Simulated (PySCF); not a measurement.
# C2H6O2Si (SMILES CO[Si]OC) at B3LYP/def2-SVPD

Aim: the vertical ionisation energy of C2H6O2Si at B3LYP/def2-SVPD, from 2 runs. 

The calculation is run with PySCF 2.14.0.

### 1 The structure to begin with

C2H6O2Si has 11 atoms, charge 0, and is taken as a singlet. As SMILES, `CO[Si]OC`. The shape is that of a GFN2-xTB optimisation. This is one conformer, not always the lowest.

Bond lengths: Si1–O2 1.634 Å, O2–C3 1.382 Å, Si1–O7 1.634 Å, O7–C8 1.382 Å, C3–H4 1.095 Å, C3–H5 1.091 Å, C3–H6 1.094 Å, C8–H9 1.095 Å, C8–H10 1.091 Å, C8–H11 1.095 Å. Some angles: Si1–O2–C3 128.3°, O2–Si1–O7 94.0°, Si1–O7–C8 128.0°, O2–C3–H4 111.0°, O2–C3–H5 108.4°, O2–C3–H6 111.2°, O7–C8–H9 111.1°, O7–C8–H10 108.4°, O7–C8–H11 111.1°, H4–C3–H5 108.9°.

### 2 The energy at B3LYP/def2-SVPD

start.xyz reads:

```xyz
11

Si     0.001870     0.034960    -0.830360
O      1.194050    -0.040740     0.284000
C      2.559230    -0.087790     0.076140
H      2.847600    -1.018810    -0.422260
H      3.056450    -0.036510     1.045730
H      2.895150     0.750280    -0.541850
O     -1.194960     0.041380     0.282800
C     -2.559390     0.081260     0.065470
H     -2.845550     0.986190    -0.479880
H     -3.063070     0.076220     1.033460
H     -2.891360    -0.786430    -0.513250
```

run.py reads:

```python
from pyscf import gto, dft

mol = gto.M(
    atom='start.xyz',
    verbose=4,
    basis='def2-svpd',
    max_memory=1860,
)

mf = dft.RKS(mol)
mf.xc = 'b3lyp'
mf.conv_tol = 1e-10
mf.grids.level = 4
mf.kernel()
if not mf.converged:
    mf = mf.newton().run(mf.mo_coeff, mf.mo_occ)

e_final = mf.e_tot
print('E = %.10f Eh' % e_final)
```

On the command line:

```sh
$ OMP_NUM_THREADS=1 python run.py
```

Log:

```text
PySCF version 2.14.0

[INPUT] num. atoms = 11
[INPUT] num. electrons = 48
[INPUT] charge = 0
[INPUT] spin (= nelec alpha-beta = 2S) = 0
[INPUT] symmetry False subgroup None
[INPUT] Mole.unit = angstrom
[INPUT] Symbol           X                Y                Z      unit          X                Y                Z       unit  Magmom
[INPUT]  1 Si     0.001870000000   0.034960000000  -0.830360000000 AA    0.003533787853   0.066064825315  -1.569152984794 Bohr   0.0
[INPUT]  2 O      1.194050000000  -0.040740000000   0.284000000000 AA    2.256427479037  -0.076987442315   0.536682219376 Bohr   0.0
[INPUT]  3 C      2.559230000000  -0.087790000000   0.076140000000 AA    4.836243789771  -0.165899056476   0.143883747124 Bohr   0.0
[INPUT]  4 H      2.847600000000  -1.018810000000  -0.422260000000 AA    5.381184112311  -1.925271872968  -0.797955753359 Bohr   0.0
[INPUT]  5 H      3.056450000000  -0.036510000000   1.045730000000 AA    5.775853413427  -0.068993900808   1.976143300241 Bohr   0.0
[INPUT]  6 H      2.895150000000   0.750280000000  -0.541850000000 AA    5.471040589535   1.417823716739  -1.023948100596 Bohr   0.0
[INPUT]  7 O     -1.194960000000   0.041380000000   0.282800000000 AA   -2.258147129810   0.078196867035   0.534414548027 Bohr   0.0
[INPUT]  8 C     -2.559390000000   0.081260000000   0.065470000000 AA   -4.836546145951   0.153559144882   0.123720369375 Bohr   0.0
[INPUT]  9 H     -2.845550000000   0.986190000000  -0.479880000000 AA   -5.377310173756   1.863629006785  -0.906841772656 Bohr   0.0
[INPUT] 10 H     -3.063070000000   0.076220000000   1.033460000000 AA   -5.788363400372   0.144034925214   1.952956360693 Bohr   0.0
[INPUT] 11 H     -2.891360000000  -0.786430000000  -0.513250000000 AA   -5.463878527522  -1.486137316142  -0.969901933433 Bohr   0.0

nuclear repulsion = 229.201831897859
number of shells = 68
number of NR pGTOs = 228
number of NR cGTOs = 158
basis = def2-svpd
ecp = {}

******** <class 'pyscf.dft.rks.RKS'> ********
method = RKS
initial guess = minao
damping factor = 0
level_shift factor = 0
DIIS = <class 'pyscf.scf.diis.CDIIS'>
diis_start_cycle = 1
diis_space = 8
diis_damp = 0
SCF conv_tol = 1e-10
SCF conv_tol_grad = None
SCF max_cycles = 50
direct_scf = True
direct_scf_tol = 1e-13
XC library pyscf.dft.libxc version 7.0.0
    S. Lehtola, C. Steigemann, M. J.T. Oliveira, and M. A.L. Marques.,  SoftwareX 7, 1–5 (2018)
XC functionals = b3lyp
    P. J. Stephens, F. J. Devlin, C. F. Chabalowski, and M. J. Frisch.,  J. Phys. Chem. 98, 11623 (1994)
radial grids:
    Treutler-Ahlrichs [JCP 102, 346 (1995); DOI:10.1063/1.469408] (M4) radial grids

becke partition: Becke, JCP 88, 2547 (1988); DOI:10.1063/1.454033
pruning grids: <function nwchem_prune>
grids dens level: 4
symmetrized grids: False
atomic radii adjust function: <function treutler_atomic_radii_adjust>
small_rho_cutoff = 0
Set gradient conv threshold to 1e-05
Initial guess from minao.
tot grids = 236904
init E= -519.980837337075
  HOMO = -0.266829912915625  LUMO = -0.0929694559688614  gap/eV = 4.73098
cycle= 1 E= -519.389611871194  delta_E= 0.591  |g|= 0.942  |ddm|=  4.4
  HOMO = -0.125941207992399  LUMO = -0.0225703095908893  gap/eV = 2.81287
cycle= 2 E= -518.764991819983  delta_E= 0.625  |g|= 1.98  |ddm|= 2.79
  HOMO = -0.236042259970916  LUMO = -0.0500967119909461  gap/eV = 5.05984
cycle= 3 E= -519.561782732343  delta_E= -0.797  |g|= 0.0712  |ddm|= 2.07
  HOMO = -0.245346197137662  LUMO = -0.0560581914223515  gap/eV = 5.15079
cycle= 4 E= -519.562975085  delta_E= -0.00119  |g|= 0.0252  |ddm|= 0.168
  HOMO = -0.242358814445905  LUMO = -0.0533303338461253  gap/eV = 5.14373
cycle= 5 E= -519.563122424782  delta_E= -0.000147  |g|= 0.00847  |ddm|= 0.047
  HOMO = -0.242376742783171  LUMO = -0.053331675970949  gap/eV = 5.14418
cycle= 6 E= -519.5631401343  delta_E= -1.77e-05  |g|= 0.00133  |ddm|= 0.0106
  HOMO = -0.242541669189834  LUMO = -0.0534905899909206  gap/eV = 5.14434
cycle= 7 E= -519.563140499861  delta_E= -3.66e-07  |g|= 0.000471  |ddm|= 0.00238
  HOMO = -0.242521281880945  LUMO = -0.0534675485683525  gap/eV = 5.14441
cycle= 8 E= -519.563140528063  delta_E= -2.82e-08  |g|= 0.000306  |ddm|= 0.000602
  HOMO = -0.24251260686775  LUMO = -0.0534573836400787  gap/eV = 5.14445
cycle= 9 E= -519.563140546156  delta_E= -1.81e-08  |g|= 2.89e-05  |ddm|= 0.000254
  HOMO = -0.24251791230585  LUMO = -0.0534621185894917  gap/eV = 5.14447
cycle= 10 E= -519.563140546378  delta_E= -2.22e-10  |g|= 3.26e-06  |ddm|= 6.25e-05
  HOMO = -0.242516892722039  LUMO = -0.0534614479575106  gap/eV = 5.14446
cycle= 11 E= -519.563140546381  delta_E= -2.96e-12  |g|= 1.1e-06  |ddm|= 1.21e-05
  HOMO = -0.24251728201197  LUMO = -0.0534617028182067  gap/eV = 5.14446
Extra cycle  E= -519.563140546381  delta_E= -2.27e-13  |g|= 9.09e-07  |ddm|= 4.92e-06
converged SCF energy = -519.563140546381
E = -519.5631405464 Eh
```

Wall time 23 s (1 thread of AMD EPYC 9R14 (Zen 4), shared host); peak memory 1.2 GiB.

### 3 The doublet cation

geometry.xyz reads:

```xyz
11

Si     0.001870     0.034960    -0.830360
O      1.194050    -0.040740     0.284000
C      2.559230    -0.087790     0.076140
H      2.847600    -1.018810    -0.422260
H      3.056450    -0.036510     1.045730
H      2.895150     0.750280    -0.541850
O     -1.194960     0.041380     0.282800
C     -2.559390     0.081260     0.065470
H     -2.845550     0.986190    -0.479880
H     -3.063070     0.076220     1.033460
H     -2.891360    -0.786430    -0.513250
```

calc.py reads:

```python
from pyscf import gto, dft

mol = gto.Mole()
mol.atom = 'geometry.xyz'
mol.charge = 1
mol.spin = 1
mol.max_memory = 1860
mol.basis = 'def2-svpd'
mol.verbose = 3
mol.build()

mf = dft.UKS(mol)
mf.xc = 'b3lyp'
mf.grids.level = 4
mf.conv_tol = 1e-10
mf.kernel()
if not mf.converged:
    mf = mf.newton().run(mf.mo_coeff, mf.mo_occ)

e_tot = mf.e_tot
print('E = %.10f Eh' % e_tot)
```

On the command line:

```sh
$ OMP_NUM_THREADS=1 python calc.py
```

Log:

```text
converged SCF energy = -519.235613019743  <S^2> = 0.75523001  2S+1 = 2.0052232
E = -519.2356130197 Eh
```

It took 48 s on 1 thread of AMD EPYC 9R14 (Zen 4), shared host; peak memory 1.2 GiB.

### 4 What came out

At B3LYP/def2-SVPD:

```
                                          quantity          value
                    singlet C2H6O2Si: total energy  -519.56314 Eh
                   singlet C2H6O2Si: dipole moment         0.58 D
                     singlet C2H6O2Si: HOMO energy       -6.60 eV
                     singlet C2H6O2Si: LUMO energy       -1.45 eV
                   singlet C2H6O2Si: HOMO–LUMO gap        5.14 eV
                      doublet cation: total energy  -519.23561 Eh
doublet cation: HOMO energy (highest over α and β)      -13.70 eV
 doublet cation: LUMO energy (lowest over α and β)      -11.21 eV
                              doublet cation: ⟨S²⟩          0.755
vertical ionisation energy (to the doublet cation)       8.912 eV
```

The vertical ionisation energy comes to 8.91 eV (860 kJ/mol). −ε(HOMO) before ionisation, 6.60 eV, is 2.31 eV below this ionisation energy. Mulliken charges (doublet cation) run from -0.82 on O2 to +1.18 on C3; in a basis this large or diffuse they mean little.
